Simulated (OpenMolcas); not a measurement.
**TlF (SMILES [F][Tl]) at RPBE/def2-TZVPP (core potential)**

Aim: a geometry optimisation of TlF. 

The calculation is run with OpenMolcas 26.06.

3 further runs of the same task are left out: 3 set aside as unsound or not needed.

**The experiment to reproduce.**

From Huber and Herzberg, Constants of Diatomic Molecules, for the gas: bond length 2.08444 Å.

The results are compared with them further down.

## (1) Starting point

TlF: 2 atoms, total charge 0, spin state singlet. SMILES: `[F][Tl]`. Geometry: the measured bond length. The run starts from this shape.

Bond lengths: F1–Tl2 2.084 Å.

## (2) A structure relaxation at RPBE/def2-TZVPP (core potential)

The input, coord.xyz:

```xyz
2

F      0.000000     0.000000     0.000000
Tl     0.000000     0.000000     2.084438
```

The input, job.inp:

```
>>> EXPORT MOLCAS_PRINT=2

&GATEWAY
 BasLib
 $CurrDir
 Coord
 coord.xyz
 Basis
 def2-TZVPP
 Group
 NoSym
>>> EXPORT MOLCAS_MAXITER=40
>>> Do While

&SEWARD

&SCF
 KSDFT
 2
 1.0 GGA_X_RPBE
 1.0 GGA_C_PBE
 PrOrbitals
 0

&SLAPAF
>>> EndDo
```

The basis set def2-TZVPP is read from a file made from the Basis Set Exchange's data (not shown).

On the command line:

```
export MOLCAS_MEM=1860
pymolcas job.inp > job.log
```

Standard output:

```text
--- Start Module: gateway ---
[...]
--- Stop Module: gateway /rc=_RC_ALL_IS_WELL_ ---
[...]
      Basis functions           81
[...]
       Convergence after  18 Iterations
[...]
::    Total KS-DFT energy                            -272.5457702120
[...]
 *              Molecular gradients               *
 **************************************************
  Irreducible representation: a
 ------------------------------------------------------------------------------------------
                              X                       Y                       Z
 ------------------------------------------------------------------------------------------
  F1                2.19272392174984E-16   -1.42818187707140E-15    1.52417052713041E-02
  TL2              -2.17605616623244E-16    1.42658417440954E-15   -1.52417052712970E-02
 ------------------------------------------------------------------------------------------
[...]
--- Start Module: slapaf ---
[...]
 Geometry is converged in   3 iterations to a Minimum Structure
*****************************************************************************************************************
*****************************************************************************************************************
++ Geometry section
********************************************************************************
  Geometrical information of the final structure
********************************************************************************
  NOTE: on convergence the final predicted structure will be printed here.
  This is not identical to the structure printed in the head of the output.
 *********************************************************
[...]
--- Stop Module: slapaf /rc=_RC_INVOKED_OTHER_MODULE_ ---
--- Start Module: last_energy ---
[...]
       Convergence after   7 Iterations
[...]
::    Total KS-DFT energy                            -272.5465588996
[...]
      Total spin, S                                     0.0000000000
[...]
      Total electronic charge=   30.000000
      Total            charge=   -0.000000
[...]
      Dipole Moment (debye):
      Origin of the operator (angstrom)=    0.0000    0.0000    1.9314
                   X=  5.3454E-16               Y=  1.8639E-15               Z=  4.0608E+00           Total=  4.0608E+00
      Quadrupole Moment (debye*angstrom):
[...]
--- Stop Module: last_energy /rc=_RC_ALL_IS_WELL_ ---
[...]
```

Wall time 24 s (1 thread of Arm Neoverse V1, shared host); peak memory 0.46 GiB.

Step by step:

| step | energy from the first frame kept (eV) | largest force (eV/Å) |
| --- | --- | --- |
| 0 | 0.0000 | 0.7838 |
| 1 | -0.0162 | 0.3705 |
| 2 | -0.0215 | 0.0072 |

After the run. Bond lengths: F1–Tl2 2.142 Å.

## (3) Summary of results

At RPBE/def2-TZVPP (core potential):

| quantity | value |
| --- | --- |
| total energy at the end | -272.54656 Eh |
| dipole moment | 4.06 D |
| HOMO energy | -6.44 eV |
| LUMO energy | -2.17 eV |
| HOMO–LUMO gap | 4.27 eV |
| bond length | 2.142 Å |

At the final geometry: Bond lengths: F1–Tl2 2.142 Å. The optimisation took 2 steps and changed the energy by -0.021 eV. Experiment gives 2.084 Å for the bond length (Huber and Herzberg, Constants of Diatomic Molecules), so the computed value is 0.057 Å (2.7 %) too high.
